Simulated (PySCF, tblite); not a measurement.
# C₁₃H₉FO: NMR shifts

Aim: compute the NMR shifts of C₁₃H₉FO (`O=C(F)c1ccccc1-c1ccccc1`).

Computed with tblite 0.8.0 and PySCF 2.14.0 and routines of our own; the level stands in each step. Atoms count from 0.

**Experimental background.**

From Mengjie Cen, Xi Yang, Shanshan Zhang, Liguang Gan, Long Liu, Tieqiao Chen, Facile synthesis of acyl fluorides through deoxyfluorination of carboxylic acids (Electronic Supplementary Information), for a solution: 19F shift of F2 in CDCl3 against CFCl3 35.1 ppm.

The results are compared with them further down.

### 1 The system as given

24 atoms, charge 0, multiplicity 1; geometry from: force field, distance geometry or constructed start.

### 2 Geometry optimisation with GFN2-xTB

The job: settings as JSON, then the geometry in Å.

```
{"job": {"kind": "relax", "xc": "GFN2-xTB", "basis": "xTB"}, "charge": 0, "multiplicity": 1}
O      0.062100     2.627500    -0.257200
C     -1.092300     2.227400    -0.210700
F     -2.046700     3.156000    -0.282700
C     -1.534600     0.817900    -0.068200
C     -2.924700     0.595400    -0.022200
C     -3.442000    -0.693200     0.102500
C     -2.572100    -1.773300     0.197300
C     -1.188500    -1.564800     0.166700
C     -0.641300    -0.277000     0.033400
C      0.815300    -0.150300     0.007100
C      1.544700     0.008300     1.192400
C      2.937700     0.099000     1.169800
C      3.619300     0.031000    -0.037900
C      2.916000    -0.132600    -1.234000
C      1.518000    -0.218500    -1.207400
H     -3.619800     1.432500    -0.092700
H     -4.513900    -0.849300     0.133200
H     -2.967600    -2.786900     0.301700
H     -0.529700    -2.427600     0.244000
H      1.032500     0.070600     2.152100
H      3.489300     0.237700     2.098300
H      4.705500     0.109900    -0.062700
H      3.447800    -0.176400    -2.171900
H      0.978100    -0.351400    -2.146200
```

Launch:

```bash
> OMP_NUM_THREADS=2 python large_run.py task.json out
```

One launch serves the whole session: the jobs run in the order shown.

Output:

```text
step      E/eV     max force
  0   -1121.03531    3.299
  1   -1121.09655    3.619
  2   -1121.17364    0.536
  3   -1121.18840    0.442
  4   -1121.20765    0.321
  5   -1121.21541    0.193
  6   -1121.21993    0.125
  7   -1121.22257    0.116
  8   -1121.22502    0.129
  9   -1121.22705    0.110
 10   -1121.22844    0.103
 11   -1121.22953    0.104
 12   -1121.23074    0.095
 13   -1121.23134    0.079
 14   -1121.23206    0.131
 15   -1121.23246    0.102
 16   -1121.23310    0.131
 17   -1121.23373    0.072
 18   -1121.23404    0.056
 19   -1121.23462    0.076
 20   -1121.23510    0.095
 21   -1121.23548    0.060
 22   -1121.23576    0.047
 23   -1121.23607    0.061
 24   -1121.23636    0.065
 25   -1121.23654    0.041
 26   -1121.23661    0.021
 27   -1121.23666    0.025
 28   -1121.23670    0.030
 29   -1121.23674    0.017
```

Along the way:

| step | energy from step 0 (eV) | largest force (eV/Å) |
| --- | --- | --- |
| 0 | 0.0000 | 3.2991 |
| 1 | -0.0612 | 3.6189 |
| 2 | -0.1383 | 0.5356 |
| 3 | -0.1531 | 0.4413 |
| 4 | -0.1723 | 0.3209 |
| 5 | -0.1801 | 0.1926 |
| 6 | -0.1846 | 0.1251 |
| 7 | -0.1873 | 0.1158 |
| 8 | -0.1897 | 0.1291 |
| 9 | -0.1917 | 0.1099 |
| 11 | -0.1942 | 0.1045 |
| 12 | -0.1954 | 0.0950 |
| 14 | -0.1968 | 0.1310 |
| 15 | -0.1971 | 0.1020 |
| 17 | -0.1984 | 0.0717 |
| 18 | -0.1987 | 0.0556 |
| 20 | -0.1998 | 0.0945 |
| 21 | -0.2002 | 0.0604 |
| 23 | -0.2008 | 0.0610 |
| 25 | -0.2012 | 0.0413 |
| 26 | -0.2013 | 0.0212 |
| 27 | -0.2014 | 0.0251 |
| 28 | -0.2014 | 0.0297 |
| 29 | -0.2014 | 0.0172 |

Close pairs (by a distance rule), those that changed most:

| bond | before (Å) | after (Å) | change (Å) |
| --- | --- | --- | --- |
| C1–F2 | 1.334 | 1.376 | +0.042 |
| O0–C1 | 1.223 | 1.184 | -0.038 |
| C1–C3 | 1.484 | 1.461 | -0.023 |
| C13–C14 | 1.401 | 1.383 | -0.018 |
| C6–C7 | 1.400 | 1.383 | -0.017 |
| C7–C8 | 1.406 | 1.389 | -0.016 |
| C8–C9 | 1.462 | 1.478 | +0.016 |
| C9–C14 | 1.405 | 1.389 | -0.016 |

The next job starts from the end point, and lists it.

### 3 Relaxing the molecule at PBE0-D3(BJ)/def2-SVP

The job: settings as JSON, then the geometry in Å.

```
{"job": {"xc": "PBE0", "basis": "def2-SVP", "d3": "d3bj", "grid": 1, "kind": "geom"}, "charge": 0, "multiplicity": 1}
O      0.125187     2.532947    -0.249928
C     -0.997097     2.158468    -0.199531
F     -1.996330     3.100769    -0.279121
C     -1.538932     0.808828    -0.061553
C     -2.918836     0.590195    -0.024815
C     -3.419146    -0.688977     0.104893
C     -2.549220    -1.765127     0.199295
C     -1.182409    -1.557987     0.163772
C     -0.656579    -0.278649     0.034051
C      0.812650    -0.119878     0.002911
C      1.523073     0.034095     1.186711
C      2.903213     0.115825     1.161439
C      3.583010     0.039558    -0.042023
C      2.877805    -0.115637    -1.223077
C      1.497624    -0.197923    -1.203057
H     -3.592252     1.430318    -0.098507
H     -4.485620    -0.850151     0.132662
H     -2.937499    -2.767326     0.300591
H     -0.501862    -2.393272     0.237031
H      0.988586     0.092547     2.124162
H      3.449205     0.237221     2.085214
H      4.661111     0.100992    -0.059503
H      3.403896    -0.175324    -2.164292
H      0.943380    -0.319654    -2.122791
```

Output:

```text
step   0  E = -674.65652285  max force = 0.027143
step   1  E = -674.65877459  max force = 0.008343
step   2  E = -674.65867987  max force = 0.012273
step   3  E = -674.65924936  max force = 0.003184
step   4  E = -674.65906295  max force = 0.007576
step   5  E = -674.65936396  max force = 0.001305
step   6  E = -674.65937556  max force = 0.001200
step   7  E = -674.65941207  max force = 0.000684
step   8  E = -674.65943696  max force = 0.000463
step   9  E = -674.65947190  max force = 0.000526
step  10  E = -674.65950985  max force = 0.000498
step  11  E = -674.65953830  max force = 0.000350
step  12  E = -674.65956522  max force = 0.000453
step  13  E = -674.65959046  max force = 0.000530
step  14  E = -674.65960871  max force = 0.000544
step  15  E = -674.65963698  max force = 0.000559
step  16  E = -674.65966436  max force = 0.000480
step  17  E = -674.65972504  max force = 0.000839
step  18  E = -674.65973530  max force = 0.001377
step  19  E = -674.65981038  max force = 0.001472
step  20  E = -674.65994279  max force = 0.000956
step  21  E = -674.66001481  max force = 0.001144
step  22  E = -674.66005459  max force = 0.000895
step  23  E = -674.66004276  max force = 0.001615
step  24  E = -674.66009700  max force = 0.000536
step  25  E = -674.66011729  max force = 0.000744
step  26  E = -674.66016826  max force = 0.000649
step  27  E = -674.66019974  max force = 0.000699
step  28  E = -674.66017577  max force = 0.001191
step  29  E = -674.66019824  max force = 0.000479
step  30  E = -674.66020415  max force = 0.000482
step  31  E = -674.66018865  max force = 0.001087
step  32  E = -674.66020127  max force = 0.001139
step  33  E = -674.66022862  max force = 0.000786
step  34  E = -674.66024286  max force = 0.000521
step  35  E = -674.66024340  max force = 0.000484
step  36  E = -674.66024381  max force = 0.000333
optimisation converged
```

It took 6.9 min on 2 threads of Intel Xeon 6975P-C, shared host; peak memory 1.6 GiB.

Along the way: (not every step is listed) (the energy doesn't fall at every step)

| step | energy from step 0 (eV) | largest force component (eV/Å) |
| --- | --- | --- |
| 0 | 0.0000 | 1.3957 |
| 1 | -0.0613 | 0.4290 |
| 2 | -0.0587 | 0.6311 |
| 3 | -0.0742 | 0.1637 |
| 4 | -0.0691 | 0.3896 |
| 5 | -0.0773 | 0.0671 |
| 6 | -0.0776 | 0.0617 |
| 7 | -0.0786 | 0.0352 |
| 8 | -0.0793 | 0.0238 |
| 10 | -0.0813 | 0.0256 |
| 12 | -0.0828 | 0.0233 |
| 14 | -0.0840 | 0.0280 |
| 16 | -0.0855 | 0.0247 |
| 18 | -0.0874 | 0.0708 |
| 20 | -0.0931 | 0.0492 |
| 22 | -0.0961 | 0.0460 |
| 24 | -0.0973 | 0.0276 |
| 26 | -0.0992 | 0.0334 |
| 28 | -0.0994 | 0.0612 |
| 30 | -0.1002 | 0.0248 |
| 31 | -0.0998 | 0.0559 |
| 32 | -0.1001 | 0.0586 |
| 33 | -0.1008 | 0.0404 |
| 34 | -0.1012 | 0.0268 |
| 35 | -0.1012 | 0.0249 |
| 36 | -0.1013 | 0.0171 |

Distances of close pairs at the start and the end, largest changes first:

| bond | before (Å) | after (Å) | change (Å) |
| --- | --- | --- | --- |
| C1–F2 | 1.376 | 1.348 | -0.028 |
| C1–C3 | 1.461 | 1.482 | +0.021 |
| C6–H17 | 1.080 | 1.093 | +0.013 |
| C5–H16 | 1.079 | 1.092 | +0.013 |
| C11–H20 | 1.080 | 1.093 | +0.013 |
| C13–H22 | 1.080 | 1.092 | +0.013 |
| C12–H21 | 1.080 | 1.093 | +0.013 |
| C7–H18 | 1.080 | 1.092 | +0.012 |

The end geometry stands in the next job.

| at the end point | value |
| --- | --- |
| point group (found at 0.08 Å tolerance) | C1 |
| rotational constants (GHz, main isotopes) | 0.999, 0.478, 0.353 |
| dipole moment (D) | 3.30 |

### 4 NMR shifts: GIAO PBE0/pcSseg-2

The job: settings as JSON, then the geometry in Å.

```
{"job": {"kind": "nmr", "xc": "PBE0", "basis": "pcSseg-2", "pop": true}, "charge": 0, "multiplicity": 1}
O     -0.202553     2.621175    -0.505127
C     -1.223988     2.050095    -0.687439
F     -2.246276     2.691841    -1.288160
C     -1.600970     0.667931    -0.309242
C     -2.961986     0.328746    -0.295286
C     -3.384136    -0.911381     0.165622
C     -2.440064    -1.829868     0.618882
C     -1.086241    -1.508352     0.590093
C     -0.633345    -0.267935     0.122844
C      0.832186    -0.040591     0.072446
C      1.604407    -0.204121     1.228371
C      2.989354    -0.058123     1.183235
C      3.621502     0.239833    -0.021589
C      2.860150     0.394252    -1.180258
C      1.477185     0.257640    -1.134239
H     -3.690648     1.064705    -0.635415
H     -4.447808    -1.157714     0.175216
H     -2.756434    -2.809094     0.986183
H     -0.345006    -2.242266     0.913958
H      1.109227    -0.429891     2.176063
H      3.576839    -0.175826     2.096837
H      4.707543     0.352481    -0.059263
H      3.348906     0.623750    -2.129954
H      0.887570     0.375208    -2.046270
```

Method: GIAO PBE0/pcSseg-2 NMR shielding, non-relativistic, gas phase.

Output:

```text
nearly dependent basis: matrix products in double precision
start: PBE on a coarse grid of 20855 points
cycle   1  E = -675.0638798010  dE =  2.307e+00  |g| = 1.134e+00  |ddm| = 4.435e+00
cycle   2  E = -673.7899346521  dE =  1.274e+00  |g| = 2.718e+00  |ddm| = 9.318e+00
cycle   3  E = -675.2395462829  dE = -1.450e+00  |g| = 6.586e-01  |ddm| = 8.580e+00
cycle   4  E = -675.3239717442  dE = -8.443e-02  |g| = 1.778e-01  |ddm| = 9.632e-01
cycle   5  E = -675.3268587885  dE = -2.887e-03  |g| = 1.002e-01  |ddm| = 2.473e-01
cycle   6  E = -675.3287465808  dE = -1.888e-03  |g| = 4.071e-02  |ddm| = 1.764e-01
cycle   7  E = -675.3291525258  dE = -4.059e-04  |g| = 1.620e-02  |ddm| = 5.656e-02
cycle   8  E = -675.3292158200  dE = -6.329e-05  |g| = 3.772e-03  |ddm| = 1.890e-02
final grid: 197024 points
cycle   9  E = -675.3587884345  dE = -9.513e-03  |g| = 7.396e-02  |ddm| = 8.879e-01
cycle  10  E = -675.3572090494  dE =  1.579e-03  |g| = 1.210e-01  |ddm| = 1.718e-01
cycle  11  E = -675.3598016605  dE = -2.593e-03  |g| = 1.891e-02  |ddm| = 1.196e-01
cycle  12  E = -675.3598618255  dE = -6.017e-05  |g| = 7.357e-03  |ddm| = 2.477e-02
cycle  13  E = -675.3598707139  dE = -8.888e-06  |g| = 1.385e-03  |ddm| = 7.814e-03
cycle  14  E = -675.3598710691  dE = -3.552e-07  |g| = 4.831e-04  |ddm| = 2.413e-03
cycle  15  E = -675.3598711133  dE = -4.414e-08  |g| = 1.714e-04  |ddm| = 7.534e-04
cycle  16  E = -675.3598711198  dE = -6.498e-09  |g| = 7.934e-05  |ddm| = 3.590e-04
converged SCF energy = -675.3598711198

GIAO shielding tensors (ppm)
atom      isotropic    diamagn.    paramagn.     s11        s22        s33       span
  0 O     -109.504     404.457    -513.961   -360.676   -233.906    266.070    626.746
  1 C       18.252     256.067    -237.815    -94.244     44.449    104.551    198.796
  2 F      153.149     469.614    -316.465    -55.297    234.667    280.076    335.373
  3 C       51.765     257.758    -205.993    -38.316     41.073    152.540    190.856
  4 C       40.628     256.257    -215.629    -67.756     17.107    172.532    240.288
  5 C       48.252     253.134    -204.882    -63.910     34.192    174.475    238.385
  6 C       40.223     254.849    -214.626    -74.955     22.824    172.800    247.755
  7 C       41.409     262.208    -220.799    -64.106     30.470    157.864    221.970
  8 C       22.182     251.141    -228.959    -67.931    -28.258    162.736    230.667
  9 C       31.977     251.725    -219.748    -67.409      2.111    161.229    228.638
 10 C       46.837     260.835    -213.998    -59.459     36.519    163.452    222.910
 11 C       45.921     254.286    -208.365    -69.341     33.189    173.916    243.258
 12 C       46.642     251.918    -205.277    -68.481     32.857    175.550    244.030
 13 C       46.935     254.193    -207.258    -65.958     32.637    174.126    240.084
 14 C       43.391     261.730    -218.339    -64.024     29.108    165.089    229.113
 15 H       22.730      31.067      -8.337     18.465     21.625     28.099      9.634
 16 H       23.586      27.211      -3.625     20.216     23.805     26.739      6.523
 17 H       23.377      29.886      -6.509     20.128     23.080     26.923      6.795
 18 H       23.601      36.134     -12.532     19.299     21.499     30.006     10.707
 19 H       23.652      35.864     -12.212     19.851     21.878     29.226      9.375
 20 H       23.507      29.767      -6.259     20.269     23.362     26.891      6.623
 21 H       23.598      26.722      -3.124     20.527     23.670     26.597      6.070
 22 H       23.649      30.043      -6.394     20.273     23.573     27.101      6.829
 23 H       23.714      36.068     -12.354     19.729     21.667     29.746     10.017
```

Run time: 74 s. Hardware: 2 threads of Intel Xeon 6975P-C, shared host; peak memory 1.8 GiB.

Shifts follow as δ = σ(reference) − σ, with reference shieldings (ppm) from runs at the same level and on the same kind of geometry: 1H TMS 31.25, 13C TMS 184.1, 19F CFCl3 175.8, 17O H2O 328.2. The references are single molecules in the gas phase, so shifts against H2O, NH3, PH3, H3PO4 or CFCl3 are not on the usual liquid scales and can be off by tens of ppm. Atoms listed in one row are averaged.

| atoms | environment | σ (ppm) | δ (ppm) | measured |
| --- | --- | --- | --- | --- |
| C1 | carbonyl carbon | 18.3 | 165.9 | – |
| C8 | substituted aromatic carbon | 22.2 | 161.9 | – |
| C9 | substituted aromatic carbon | 32.0 | 152.1 | – |
| C6 | aromatic CH | 40.2 | 143.9 | – |
| C4 | aromatic CH | 40.6 | 143.5 | – |
| C7 | aromatic CH | 41.4 | 142.7 | – |
| C10, C14 | aromatic CH | 45.1 | 139.0 | – |
| C11, C13 | aromatic CH | 46.4 | 137.7 | – |
| C12 | aromatic CH | 46.6 | 137.5 | – |
| C5 | aromatic CH | 48.3 | 135.9 | – |
| C3 | substituted aromatic carbon | 51.8 | 132.4 | – |
| H15 | hydrogen on an aromatic CH | 22.73 | 8.52 | – |
| H17 | hydrogen on an aromatic CH | 23.38 | 7.87 | – |
| H20, H22 | hydrogen on an aromatic CH | 23.58 | 7.67 | – |
| H16 | hydrogen on an aromatic CH | 23.59 | 7.66 | – |
| H21 | hydrogen on an aromatic CH | 23.60 | 7.65 | – |
| H18 | hydrogen on an aromatic CH | 23.60 | 7.64 | – |
| H19, H23 | hydrogen on an aromatic CH | 23.68 | 7.56 | – |
| O0 | carbonyl oxygen | -109.5 | 437.7 | – |
| F2 | fluorine bonded to C | 153.1 | 22.7 | 35.1 |

Measured values: solution, CDCl3; Mengjie Cen, Xi Yang, Shanshan Zhang, Liguang Gan, Long Liu, Tieqiao Chen, Facile synthesis of acyl fluorides through deoxyfluorination of carboxylic acids (Electronic Supplementary Information), against CFCl3.

Charges from the same density, by scheme (e):

| atoms | Mulliken | IAO | Hirshfeld | ESP fit |
| --- | --- | --- | --- | --- |
| O0 | -0.33 | -0.39 | -0.22 | -0.41 |
| C1 | 0.57 | 0.61 | 0.22 | 0.55 |
| F2 | -0.25 | -0.29 | -0.08 | -0.24 |
| C3 | -0.12 | -0.09 | -0.02 | 0.19 |
| C4 | -0.10 | -0.13 | -0.04 | -0.31 |
| C5 | 0.02 | -0.15 | -0.05 | -0.04 |
| C6 | -0.01 | -0.13 | -0.03 | -0.17 |
| C7 | -0.17 | -0.15 | -0.04 | 0.00 |
| C8 | 0.27 | 0.03 | 0.02 | -0.20 |
| C9 | 0.23 | 0.00 | 0.00 | 0.16 |
| C10, C14 | -0.17 | -0.14 | -0.05 | -0.14 |
| C11, C13 | -0.02 | -0.15 | -0.05 | -0.14 |
| C12 | 0.02 | -0.15 | -0.05 | -0.12 |

Mayer bond orders: O0–C1 2.01, C1–F2 0.90, C1–C3 1.11, C3–C4 1.43, C4–C5 1.42, C5–C6 1.38, C6–C7 1.43, C7–C8 1.47, C8–C9 0.84, C9–C10 1.43, C10–C11 1.46, C11–C12 1.41, C12–C13 1.40, C13–C14 1.48, C8–C3 1.33, C14–C9 1.42.

Ring of atoms C3, C4, C5, C6, C7, C8: NICS(0) -7.9, NICS(1) -9.3, NICS(1)zz -26.4 ppm (means of both faces).

Ring of atoms C9, C10, C11, C12, C13, C14: NICS(0) -8.1, NICS(1) -9.5, NICS(1)zz -28.4 ppm (means of both faces).

[end of part 1 of 2]
